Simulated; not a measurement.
**Na: stress in a strained cell**

Na is deformed so: equal xy, yz and zx engineering shear strains of -1 %. What stress and forces result, by LAPW, PAW and all-electron datasets made for the crystal?

Method: DFT PBE, scalar-relativistic.

## 1. Starting point

It takes space group Im-3m (No. 229, cubic). The conventional cell has a = 4.235 Å, b = 4.235 Å, c = 4.235 Å, α = 90.00°, β = 90.00°, γ = 90.00°. Around Na (site symmetry m-3m) lie 8 Na at 3.67 Å.

Coordinates:

```cif
data_structure
_symmetry_space_group_name_H-M 'Im-3m'
_symmetry_Int_Tables_number 229
_cell_length_a 4.2350
_cell_length_b 4.2350
_cell_length_c 4.2350
_cell_angle_alpha 90.000
_cell_angle_beta 90.000
_cell_angle_gamma 90.000
_cell_volume 75.96
loop_
_atom_site_label
_atom_site_type_symbol
_atom_site_symmetry_multiplicity
_atom_site_Wyckoff_symbol
_atom_site_fract_x
_atom_site_fract_y
_atom_site_fract_z
_atom_site_occupancy
Na1 Na 2 a 0.00000 0.00000 0.00000 1
```

The file gives the conventional cell by its symmetry; the runs use the cell typed in the input.

## 2. After the deformation

Space group Im-3m before, R-3m after.

## 3. LAPW, all electrons

input.yaml reads:

```yaml
crystal:
  lattice:
    - [-2.138675, 2.1175, 2.1175]
    - [2.1175, -2.138675, 2.1175]
    - [2.1175, 2.1175, -2.138675]
  atoms:
    - { symbol: Na, position: [0.0, 0.0, 0.0] }
kpoints:
  mp_grid: { grid: [12, 12, 12] }
  band_path:
    path:
      - [0.0, 0.0, 0.0]
      - [0.0, 0.0, 0.5]
      - [-0.5, 0.5, 0.5]
      - [-0.7524689983, 0.2475310017, 0.2475310017]
      - [0.2475310017, 0.2475310017, 0.2475310017]
      - [0.0, 0.0, 0.0]
      - [-0.5, 0.0, 0.5]
    npoints: 5
scf:
  occupations: { method: fermi_dirac, width: 0.05 }
hamiltonian:
  xc: pbe
  pseudopotentials: { kind: all_electron, lapw: { basis_error: 0.00025 } }
output:
  forces: true
  stress: true
  eigenvalues: true
```

Started as:

```sh
> dft run input.yaml --threads 1 --pin off --max-ram 3072MiB --backend cpu --events-out ev --progress --plain --runs-dir out
```

Log (excerpt; [...] marks lines left out):

```text
LAPW: plane waves up to 5.090 Å⁻¹, error target 2.5e-4 eV per atom; small_component_spin mean_spin; Na in spheres of 1.815 Å, 9 of its electrons in bands, Dirac shells []
[...]
Pseudopotentials: kind: all_electron
Pseudopotential: Na, LAPW, valence charge 9, Koelling and Harmon's equation, gaussian nucleus
Functional definition: PBE
[...]
Crystal: 1 atoms, lattice volume = 37.975 Å³
Basis set: ecut = 98.72545940728928 eV, 79 PW (Γ), exchange–correlation at level 2
Bands: 9, of which v1, the nominal top of the filled ones, is band 5 counted from 1 (4 counted from 0)
Symmetry: 12 space group operations
Space group: R-3m (ITA 166), of the structure as read, at distance tolerance 3.4e-5 Å
k-points: 189 of 1728
[...]
SCF iter   1: F=—  HF=-4420.073141 eV  |F-HF|=—  |Δ(HF+E_count)|=         —  Δρ=2.09e-3  dr2=2.17e-3  ethr=2.41e-5  ⟨swp⟩=4.1  Hψ=13953  notcnv=0
[...]
SCF iter   6: F=-4420.072665 eV  HF=-4420.072665 eV  |F-HF|=2.02e-8  |Δ(HF+E_count)|=   1.24e-7  Δρ=1.04e-5  dr2=4.05e-8  ethr=1.28e-8  ⟨swp⟩=2.0  Hψ=4875  notcnv=0
[...]
NSCF: frozen V_eff on 31 k-points
SCF converged after 6 iterations
Free energy (F): -4420.072665 eV
[...]
E sigma→0 (E₀):  -4420.070006 eV
Entropy (-TS):   -0.005319 eV (-5.319 meV/atom)
Fermi energy:    1.460475 eV
[...]
--- Forces (eV/Å), atoms counted from 1 ---
  atom   1  Na    -0.00000000    -0.00000000    -0.00000000
[...]
--- Stress (GPa, compression-positive) ---
       -0.182573       0.040795       0.040795
        0.040795      -0.182573       0.040795
        0.040795       0.040795      -0.182573
  P = ⅓ Tr σ = -0.1826 GPa (-1.826 kbar)
--- Band table (eV; the first three rows and the last of 189) ---
  k-point 0: bands = ["-51.5241", "-23.4301", "-23.4297", "-23.4297", "-1.7297", "13.0203", "13.0714", "13.0714", "14.0841"]
[...]
```

It took 5.5 s on 1 thread of AMD EPYC 7B13 (Zen 3), shared host; peak memory 0.29 GiB.

This run gives: pressure -0.18 GPa; no gap.

## 4. PAW on the default files

input.yaml reads:

```yaml
crystal:
  lattice:
    - [-2.138675, 2.1175, 2.1175]
    - [2.1175, -2.138675, 2.1175]
    - [2.1175, 2.1175, -2.138675]
  atoms:
    - { symbol: Na, position: [0.0, 0.0, 0.0] }
kpoints:
  mp_grid: { grid: [12, 12, 12] }
scf:
  occupations: { method: fermi_dirac, width: 0.05 }
hamiltonian:
  xc: pbe
  pseudopotentials: { kind: paw }
output:
  forces: true
  stress: true
  eigenvalues: true
  efg: { contact_densities: true }
```

Started as:

```sh
> dft run input.yaml --threads 1 --pin off --max-ram 3072MiB --backend cpu --events-out ev --progress --plain --runs-dir out
```

Log (excerpt; [...] marks lines left out):

```text
[...]
Pseudopotentials: kind: paw
Pseudopotential: Na, paw, valence charge 9, recommended cutoff 420 eV (normal)
[... 1 set-up line as earlier in the session ...]
[...]
Crystal: 1 atoms, lattice volume = 37.975 Å³
Basis set: ecut = 420 eV, 737 PW (Γ), exchange–correlation on 50×50×50 points (8 copies of the dense FFT grid, shifted against one another)
Bands: 9, of which v1, the nominal top of the filled ones, is band 5 counted from 1 (4 counted from 0)
[... 2 set-up lines as earlier in the session ...]
k-points: 189 of 1728
[...]
SCF iter   1: F=—  HF=-1486.415643 eV  |F-HF|=—  |Δ(HF+E_count)|=         —  Δρ=4.80e-4  dr2=4.32e-5  ethr=1.77e-3  ⟨swp⟩=5.1  Hψ=11108  notcnv=0
[...]
SCF iter   6: F=-1486.415542 eV  HF=-1486.415542 eV  |F-HF|=7.11e-10  |Δ(HF+E_count)|=   7.68e-9  Δρ=2.27e-6  dr2=1.10e-9  ethr=2.20e-10  ⟨swp⟩=2.5  Hψ=5736  notcnv=0
[...]
SCF converged after 6 iterations
Free energy (F): -1486.415542 eV
[...]
E sigma→0 (E₀):  -1486.412882 eV
Entropy (-TS):   -0.005320 eV (-5.320 meV/atom)
Fermi energy:    1.603138 eV
[...]
--- Forces (eV/Å), atoms counted from 1 ---
  atom   1  Na    -0.00000000    -0.00000000     0.00000000
[...]
--- Stress (GPa, compression-positive) ---
       -0.192026       0.040793       0.040793
        0.040793      -0.192026       0.040793
        0.040793       0.040793      -0.192026
  P = ⅓ Tr σ = -0.1920 GPa (-1.920 kbar)
--- PAW observables at the nuclei: V_zz in 10²¹ V/m², potentials from the cell's mean, atoms counted from 1 ---
  atom   1  Na V_zz =    +0.024973   η = 0.0000   by run symmetry: allowed
            electrostatic potential = -971.396178 V   contact ρ = 5906.752124 e/Å³
--- Band table (eV; the first three rows and the last of 189) ---
  k-point 0: bands = ["-51.3774", "-23.2826", "-23.2822", "-23.2822", "-1.5864", "13.1630", "13.2140", "13.2140", "14.2279"]
[...]
```

Run time: 2.8 s. Hardware: 1 thread of AMD EPYC 7B13 (Zen 3), shared host; peak memory 0.4 GiB.

This run gives: pressure -0.19 GPa; no gap; Vzz Na 0.02 (η = 0.00) (10²¹ V/m²).

## 5. All-electron PAW on datasets made for the crystal

input.yaml: that of step 4 with these lines changed.

```diff
@@ -13,3 +13,3 @@
   xc: pbe
-  pseudopotentials: { kind: paw }
+  pseudopotentials: { kind: all_electron, datasets: crystal }
 output:
```

Started as:

```sh
> dft run input.yaml --threads 1 --pin off --max-ram 3072MiB --backend cpu --events-out ev --progress --plain --runs-dir out
```

Log (excerpt; [...] marks lines left out):

```text
[...]
[... 1 set-up line as earlier in the session ...]
Pseudopotential: Na, paw, valence charge 9, recommended cutoff 160 eV (normal), Koelling and Harmon's equation, gaussian nucleus
[... 1 set-up line as earlier in the session ...]
[...]
Crystal: 1 atoms, lattice volume = 37.975 Å³
Basis set: ecut = 160 eV, 177 PW (Γ), exchange–correlation on 32×32×32 points (8 copies of the dense FFT grid, shifted against one another)
Bands: 9, of which v1, the nominal top of the filled ones, is band 5 counted from 1 (4 counted from 0)
[... 2 set-up lines as earlier in the session ...]
k-points: 189 of 1728
[...]
SCF iter   1: F=—  HF=-4420.078213 eV  |F-HF|=—  |Δ(HF+E_count)|=         —  Δρ=3.52e-3  dr2=9.65e-3  ethr=1.08e-4  ⟨swp⟩=4.0  Hψ=11524  notcnv=0
[...]
In the spheres:  the bands' charges fall short by 4.2e-6 e at most (sound up to 1e-3)
Fermi energy:    1.460579 eV
[...]
  The terms above E_closure are by the made datasets' own strengths, without shells solved beside the bands.
--- Forces (eV/Å), atoms counted from 1 ---
  atom   1  Na     0.00000000     0.00000000     0.00000000
[...]
--- Stress (GPa, compression-positive) ---
       -0.182703       0.040824       0.040824
        0.040824      -0.182703       0.040824
        0.040824       0.040824      -0.182703
  P = ⅓ Tr σ = -0.1827 GPa (-1.827 kbar)
--- PAW observables at the nuclei: V_zz in 10²¹ V/m², potentials from the cell's mean, atoms counted from 1 ---
  atom   1  Na V_zz =    +0.024266   η = 0.0000   by run symmetry: allowed
            electrostatic potential = -971.362513 V   contact ρ = 5909.591345 e/Å³
--- Band table (eV; the first three rows and the last of 189) ---
  k-point 0: bands = ["-51.5244", "-23.4304", "-23.4301", "-23.4301", "-1.7296", "13.0202", "13.0713"]
[...]
```

It took 7.1 s on 1 thread of AMD EPYC 7B13 (Zen 3), shared host; peak memory 0.36 GiB.

Result: pressure -0.18 GPa; no gap; Vzz Na 0.02 (η = 0.00) (10²¹ V/m²).

## 6. Side by side

Stress (GPa, compression positive):

```tsv
method	xx	yy	zz	yz	xz	xy
LAPW	-0.18	-0.18	-0.18	0.04	0.04	0.04
PAW	-0.19	-0.19	-0.19	0.04	0.04	0.04
crystal datasets	-0.18	-0.18	-0.18	0.04	0.04	0.04
```

| method | pressure (GPa) | Vzz Na (10²¹ V/m²) | SCF cycles, all passes |
| --- | --- | --- | --- |
| LAPW | -0.18 | – | 6 |
| PAW | -0.19 | 0.02 | 6 |
| crystal datasets | -0.18 | 0.02 | 13 |

## 7. What came out

```
                                 quantity                                              value
                                 pressure  LAPW -0.18, PAW -0.19, crystal datasets -0.18 GPa
largest shear or deviatoric stress (LAPW)                                           0.04 GPa
```

What this shows: The largest part of the stress beyond the pressure is 0.04 GPa in size. No run of the undeformed cell stands beside it, so the pressure holds what the given cell had before the change. PAW: stress within 0.01 GPa of LAPW. Crystal datasets: stress within 0.01 GPa of LAPW.
